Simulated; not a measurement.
**GaN: a listed cell, distorted in several ways**

A set of self-consistent runs on GaN under further strains and shifts, swapped elements, distortions that keep the symmetry, to map its energy surface near the listed cell.

Method: DFT r2SCAN, scalar-relativistic, plane waves, PAW.

2 further runs of the same task are left out: 1 that didn't finish, 1 set aside as unsound or not needed.

## 1. The system as given

The structure is cubic, space group Fm-3m (No. 225). Conventional cell: a = 4.270 Å, b = 4.270 Å, c = 4.270 Å, α = 90.00°, β = 90.00°, γ = 90.00°. Around Ga (site symmetry m-3m) lie 6 N at 2.14 Å. N (site symmetry m-3m) is surrounded by 6 Ga at 2.14 Å.

Coordinates:

```xyz
2
Lattice="0.0000 2.1352 2.1352 2.1352 0.0000 2.1352 2.1352 2.1352 0.0000" Properties=species:S:1:pos:R:3 pbc="T T T"
Ga    0.0000    0.0000    0.0000
N     2.1352    2.1352    2.1352
```

The structure comes from the Materials Project (structure only).

## 2. A change within the space group

Against the listed cell: strain xx, yy, zz, yz, xz, xy = +4.9, +4.9, +4.9, +0.0, +0.0, +0.0 %.

input.yaml

```yaml
crystal:
  lattice:
    - [0.0, 2.2396906962, 2.2396906962]
    - [2.2396906962, 0.0, 2.2396906962]
    - [2.2396906962, 2.2396906962, 0.0]
  atoms:
    - { symbol: Ga, position: [0.0, 0.0, 0.0] }
    - { symbol: "N", position: [0.5, 0.5, 0.5] }
basis:
  ecutwfc: 500
kpoints:
  mp_grid: { grid: [12, 12, 12] }
hamiltonian:
  xc: r2scan
scf:
  occupations: { method: gaussian, width: 0.02 }
output:
  forces: true
  stress: true
  eigenvalues: true
```

Run with:

```sh
$ dft run input.yaml --threads 1 --pin off --max-ram 2560MiB --backend cpu --events-out ev --progress --plain --runs-dir out
```

The program printed, cut to the lines that bear on the results:

```text
Warning: RAYON_NUM_THREADS=1 ignored (pool sized by the plan → 1); use --threads N
[...]
Pseudopotentials: kind: paw
Pseudopotential: Ga, paw, valence charge 13, recommended cutoff 500 eV (meta_gga), Ga.paw
Pseudopotential: N, paw, valence charge 5, recommended cutoff 500 eV (meta_gga), N.paw
Functional definition: r2SCAN
[...]
Crystal: 2 atoms, lattice volume = 22.470 Å³
Basis set: ecut = 500 eV, 537 PW (Γ), exchange–correlation on 96×96×96 points (64 copies of the dense FFT grid, shifted against one another)
Bands: 13, of which v1, the nominal top of the filled ones, is band 9 counted from 1 (8 counted from 0)
Symmetry: 48 space group operations
Space group: Fm-3m (ITA 225), of the structure as read, at distance tolerance 2.8e-5 Å
k-points: 72 of 1728
[...]
SCF iter   1: F=—  HF=-4175.009110 eV  |F-HF|=—  |Δ(HF+E_count)|=         —  Δρ=1.71e-2  dr2=3.23e-2  dr2_τ=5.37e-2  ethr=1.77e-3  ⟨swp⟩=4.6  Hψ=4664  notcnv=0
[...]
SCF iter   8: F=-4175.036865 eV  HF=-4175.036865 eV  |F-HF|=4.95e-8  |Δ(HF+E_count)|=   2.94e-7  Δρ=1.61e-5  dr2=6.63e-8  dr2_τ=7.57e-10  ethr=5.56e-10  ⟨swp⟩=3.0  Hψ=3129  notcnv=0
[...]
SCF converged after 8 iterations
Free energy (F): -4175.036865 eV
[...]
E sigma→0 (E₀):  -4175.036833 eV
Entropy (-TS):   -0.000064 eV (-0.032 meV/atom)
Fermi energy:    10.138773 eV
[...]
--- Forces (eV/Å), atoms counted from 1 ---
  atom   1  Ga    -0.00000000     0.00000000     0.00000000
  atom   2  N      0.00000000     0.00000000    -0.00000000
[...]
--- Stress (GPa, compression-positive) ---
      -29.000125      -0.000000       0.000000
        0.000000     -29.000125       0.000000
       -0.000000      -0.000000     -29.000125
  P = ⅓ Tr σ = -29.0001 GPa (-290.001 kbar)
--- Band table (eV; the first three rows and the last of 72) ---
  k-point 0: bands = ["-6.3759", "-4.5294", "-4.5294", "-4.5294", "-4.4780", "-4.4780", "9.7480", "9.7480", "9.7480", "10.9615", "24.4935", "24.4935", "24.4935"]
[...]
```

Wall time 4.2 s (1 thread of an x86-64 CPU, shared host); peak memory 0.39 GiB.

## 3. Variant: dr2_threshold 1.0e-06

Changes to input.yaml since step 2:

```diff
@@ -16,5 +16,6 @@
   occupations: { method: gaussian, width: 0.02 }
+  convergence: { dr2_threshold: 1.0e-06 }
 output:
   forces: true
+  eigenvalues: true
   stress: true
-  eigenvalues: true
```

Run with:

```sh
$ dft run input.yaml --threads 1 --pin off --max-ram 2560MiB --backend cpu --events-out ev --progress --plain --runs-dir out
```

The program printed, cut to the lines that bear on the results:

```text
Warning: scf.convergence.dr2_threshold = 1e-6 eV is looser than this run's default, which is 1e-7 eV or tighter. The error in the forces grows as the threshold's square root, so leave the key out unless less accurate forces are enough
Warning: output.stress: scf.convergence.dr2_threshold = 1e-6 eV is looser than the 2e-10 eV advised for a printed stress (1e-10 eV for each atom of the cell: 2). What an SCF threshold leaves in a stress goes as its square root, and in the free energy as the threshold itself, and one [...]
Warning: RAYON_NUM_THREADS=1 ignored (pool sized by the plan → 1); use --threads N
[...]
Pseudopotentials: kind: paw
Pseudopotential: Ga, paw, valence charge 13, recommended cutoff 500 eV (meta_gga), Ga.paw
Pseudopotential: N, paw, valence charge 5, recommended cutoff 500 eV (meta_gga), N.paw
Functional definition: r2SCAN
[...]
Crystal: 2 atoms, lattice volume = 22.470 Å³
Basis set: ecut = 500 eV, 537 PW (Γ), exchange–correlation on 96×96×96 points (64 copies of the dense FFT grid, shifted against one another)
Bands: 13, of which v1, the nominal top of the filled ones, is band 9 counted from 1 (8 counted from 0)
Symmetry: 48 space group operations
Space group: Fm-3m (ITA 225), of the structure as read, at distance tolerance 2.8e-5 Å
k-points: 72 of 1728
[...]
SCF iter   1: F=—  HF=-4175.009110 eV  |F-HF|=—  |Δ(HF+E_count)|=         —  Δρ=1.71e-2  dr2=3.23e-2  dr2_τ=5.37e-2  ethr=1.77e-3  ⟨swp⟩=4.6  Hψ=4664  notcnv=0
[...]
SCF iter   8: F=-4175.036865 eV  HF=-4175.036865 eV  |F-HF|=4.95e-8  |Δ(HF+E_count)|=   2.94e-7  Δρ=1.61e-5  dr2=6.64e-8  dr2_τ=7.58e-10  ethr=5.56e-9  ⟨swp⟩=4.9  Hψ=3833  notcnv=0
[...]
SCF converged after 8 iterations
Free energy (F): -4175.036865 eV
[...]
E sigma→0 (E₀):  -4175.036833 eV
Entropy (-TS):   -0.000064 eV (-0.032 meV/atom)
Fermi energy:    10.138773 eV
[...]
--- Forces (eV/Å), atoms counted from 1 ---
  atom   1  Ga    -0.00000000     0.00000000    -0.00000000
  atom   2  N      0.00000000    -0.00000000    -0.00000000
[...]
--- Stress (GPa, compression-positive) ---
      -29.000117       0.000000       0.000000
        0.000000     -29.000117       0.000000
        0.000000      -0.000000     -29.000117
  P = ⅓ Tr σ = -29.0001 GPa (-290.001 kbar)
--- Band table (eV; the first three rows and the last of 72) ---
  k-point 0: bands = ["-6.3759", "-4.5294", "-4.5294", "-4.5294", "-4.4780", "-4.4780", "9.7480", "9.7480", "9.7480", "10.9615", "24.4935", "24.4935", "24.4935"]
[...]
```

Wall time 4.1 s (1 thread of an x86-64 CPU, shared host); peak memory 0.39 GiB.

| run | ending | energy change | pressure (GPa) | gap (eV) | force (eV/Å) | cycles | time |
| --- | --- | --- | --- | --- | --- | --- | --- |
| step 2 | converged | 0 | -29.0 | 0.00 | 0.00 | 8 | 4.2 s |
| variant | converged | 0.0 meV/atom | -29.0 | 0.00 | 0.00 | 8 | 4.1 s |

Energy and cycle count are those of the reference, so the change (convergence setting) left the result and the number of cycles as they were.

## 4. One element swapped, cell strained: Ga → B, first probe

Against the listed cell: B takes all sites of Ga, and lengths are scaled by 0.882 as a first guess of the size; strain xx, yy, zz, yz, xz, xy = +0.3, +0.3, +0.3, +0.0, +0.0, +0.0 %.

input.yaml

```yaml
crystal:
  lattice:
    - [0.0, 1.8891281679, 1.8891281679]
    - [1.8891281679, 0.0, 1.8891281679]
    - [1.8891281679, 1.8891281679, 0.0]
  atoms:
    - { symbol: B, position: [0.0, 0.0, 0.0] }
    - { symbol: "N", position: [0.5, 0.5, 0.5] }
basis:
  ecutwfc: 500
kpoints:
  mp_grid: { grid: [8, 8, 8] }
hamiltonian:
  xc: r2scan
scf:
  occupations: { method: gaussian, width: 0.1 }
output:
  forces: true
  stress: true
  eigenvalues: true
```

Run with:

```sh
$ dft run input.yaml --threads 1 --pin off --max-ram 2560MiB --backend cpu --events-out ev --progress --plain --runs-dir out
```

The program printed, cut to the lines that bear on the results:

```text
Warning: RAYON_NUM_THREADS=1 ignored (pool sized by the plan → 1); use --threads N
[...]
Pseudopotentials: kind: paw
Pseudopotential: B, paw, valence charge 3, recommended cutoff 500 eV (meta_gga), B.paw
Pseudopotential: N, paw, valence charge 5, recommended cutoff 500 eV (meta_gga), N.paw
Functional definition: r2SCAN
[...]
Crystal: 2 atoms, lattice volume = 13.484 Å³
Basis set: ecut = 500 eV, 331 PW (Γ), exchange–correlation on 80×80×80 points (64 copies of the dense FFT grid, shifted against one another)
Bands: 8, of which v1, the nominal top of the filled ones, is band 4 counted from 1 (3 counted from 0)
Symmetry: 48 space group operations
Space group: Fm-3m (ITA 225), of the structure as read, at distance tolerance 2.4e-5 Å
k-points: 29 of 512
[...]
SCF iter   1: F=—  HF=-539.553267 eV  |F-HF|=—  |Δ(HF+E_count)|=         —  Δρ=1.95e-2  dr2=5.36e-2  dr2_τ=1.16e-1  ethr=1.77e-3  ⟨swp⟩=4.5  Hψ=1501  notcnv=0
[...]
SCF iter   6: F=-539.618326 eV  HF=-539.618326 eV  |F-HF|=7.22e-9  |Δ(HF+E_count)|=   3.03e-7  Δρ=1.36e-5  dr2=1.15e-8  dr2_τ=3.82e-10  ethr=1.25e-9  ⟨swp⟩=3.3  Hψ=1024  notcnv=0
[...]
SCF converged after 6 iterations
Free energy (F): -539.618326 eV
[...]
E sigma→0 (E₀):  -539.617626 eV
Entropy (-TS):   -0.001401 eV (-0.700 meV/atom)
Fermi energy:    10.530758 eV
[...]
--- Forces (eV/Å), atoms counted from 1 ---
  atom   1  B     -0.00000000    -0.00000000     0.00000000
  atom   2  N      0.00000000     0.00000000    -0.00000000
[...]
--- Stress (GPa, compression-positive) ---
      -57.837163      -0.000000      -0.000000
        0.000000     -57.837163      -0.000000
       -0.000000      -0.000000     -57.837163
  P = ⅓ Tr σ = -57.8372 GPa (-578.372 kbar)
--- Band table (eV; the first three rows and the last of 29) ---
  k-point 0: bands = ["-10.1053", "9.7474", "9.7474", "9.7474", "15.7410", "21.3291", "21.3291", "21.3291"]
[...]
```

It took 1.2 s on 1 thread of an x86-64 CPU, shared host; peak memory 0.31 GiB.

## 5. One element swapped, cell strained: Ga → B

Changes to input.yaml since step 4:

```diff
@@ -11,3 +11,3 @@
 kpoints:
-  mp_grid: { grid: [8, 8, 8] }
+  mp_grid: { grid: [20, 20, 20] }
 hamiltonian:
@@ -20 +20,5 @@
   eigenvalues: true
+  write_density: true
+  write_potential: true
+  elf: true
+  volumetric_format: npy
```

Run with:

```sh
$ dft run input.yaml --threads 1 --pin off --max-ram 2560MiB --backend cpu --events-out ev --progress --plain --runs-dir out
```

The program printed, cut to the lines that bear on the results:

```text
Warning: RAYON_NUM_THREADS=1 ignored (pool sized by the plan → 1); use --threads N
[...]
Pseudopotentials: kind: paw
Pseudopotential: B, paw, valence charge 3, recommended cutoff 500 eV (meta_gga), B.paw
Pseudopotential: N, paw, valence charge 5, recommended cutoff 500 eV (meta_gga), N.paw
Functional definition: r2SCAN
[...]
Crystal: 2 atoms, lattice volume = 13.484 Å³
Basis set: ecut = 500 eV, 331 PW (Γ), exchange–correlation on 80×80×80 points (64 copies of the dense FFT grid, shifted against one another)
Bands: 8, of which v1, the nominal top of the filled ones, is band 4 counted from 1 (3 counted from 0)
Symmetry: 48 space group operations
Space group: Fm-3m (ITA 225), of the structure as read, at distance tolerance 2.4e-5 Å
k-points: 256 of 8000
[...]
the search or the solves at the SCF's close seem to have found levels that the self-consistency loop had missed (the run counts 1). By its estimate they hold under 1e-12 electrons; where the run keeps them, the occupations were computed again with them
[...]
SCF converged after 6 iterations
Free energy (F): -539.619475 eV
[...]
E sigma→0 (E₀):  -539.619147 eV
Entropy (-TS):   -0.000656 eV (-0.328 meV/atom)
Fermi energy:    10.515762 eV
[...]
--- Forces (eV/Å), atoms counted from 1 ---
  atom   1  B     -0.00000000    -0.00000000     0.00000000
  atom   2  N      0.00000000     0.00000000    -0.00000000
[...]
--- Stress (GPa, compression-positive) ---
      -58.169237      -0.000000      -0.000000
       -0.000000     -58.169237      -0.000000
       -0.000000       0.000000     -58.169237
  P = ⅓ Tr σ = -58.1692 GPa (-581.692 kbar)
--- Band table (eV; the first three rows and the last of 256) ---
  k-point 0: bands = ["-10.1038", "9.7500", "9.7500", "9.7500", "15.7429", "21.3279", "21.3279", "21.3279"]
[...]
```

Wall time 5.3 s (1 thread of an x86-64 CPU, shared host); peak memory 0.37 GiB.

The maps below are laid out on this run's own conventional cell (a, b, c = 3.778, 3.778, 3.778 Å).

Density in a lattice plane of the grid's cell (edges 3.78 and 3.78 Å, at 0.000 of the third edge), which holds B and N.

Ten even steps from ' ' (0.18 e/Å³) to '@' (3.52 e/Å³):
```
      ........::--**%%@@@@@@%%**--::........    
              ..::==**##%%##**==::..            
....            ..::--==++==--::..            ..
....              ....::::::....              ..
......              ..........              ....
::::....              ......              ....::
++==--::..            ......            ..::--==
%%##**==::..                          ..::==**##
@@@@%%**--::........          ........::--**%%@@
@@@@@@**==::........          ........::==**@@@@
@@@@%%**--::........          ........::--**%%@@
%%##**==::..                          ..::==**##
++==--::..            ......            ..::--==
::::....              ......              ....::
......              ..........              ....
....              ....::::::....              ..
....            ..::--==++==--::..            ..
              ..::==**##%%##**==::..            
      ........::--**%%@@@@@@%%**--::........    
      ........::==**@@@@@@@@@@**==::........    
```
Columns run along the first of these edges and rows up along the second, over one cell in 24 and 20 even steps from the bottom left corner. Atoms in the plane (fractional): B at (0.00, 0.00), B at (0.50, 0.50), N at (0.00, 0.50), N at (0.50, 0.00).

ELF in the same plane.

Values, 12 rows by 12 columns:
```
0.12 0.24 0.52 0.66 0.79 0.68 0.46 0.68 0.79 0.66 0.51 0.24
0.62 0.52 0.33 0.32 0.61 0.79 0.83 0.79 0.61 0.32 0.33 0.51
0.79 0.66 0.32 0.12 0.32 0.66 0.79 0.66 0.32 0.12 0.32 0.66
0.83 0.79 0.61 0.32 0.33 0.52 0.62 0.51 0.33 0.32 0.61 0.79
0.46 0.68 0.79 0.66 0.52 0.24 0.12 0.24 0.51 0.66 0.79 0.68
0.01 0.46 0.83 0.79 0.62 0.12 0.01 0.12 0.62 0.79 0.83 0.46
0.46 0.68 0.79 0.66 0.51 0.24 0.12 0.24 0.52 0.66 0.79 0.68
0.83 0.79 0.61 0.32 0.33 0.51 0.62 0.52 0.33 0.32 0.61 0.79
0.79 0.66 0.32 0.12 0.32 0.66 0.79 0.66 0.32 0.12 0.32 0.66
0.62 0.51 0.33 0.32 0.61 0.79 0.83 0.79 0.61 0.32 0.33 0.52
0.12 0.24 0.51 0.66 0.79 0.68 0.46 0.68 0.79 0.66 0.52 0.24
0.01 0.12 0.62 0.79 0.83 0.46 0.01 0.46 0.83 0.79 0.62 0.12
```
Columns run along the first of these edges and rows up along the second, over one cell in 12 and 12 even steps from the bottom left corner. Atoms in the plane (fractional): B at (0.00, 0.00), B at (0.50, 0.50), N at (0.00, 0.50), N at (0.50, 0.00).

Both are smooth fields of the valence electrons: close to the nuclei they are not physical.

Maxima of ELF outside the ion cores: 0.84 on the N–B line, 0.8 Å from N.

[end of part 1 of 2]
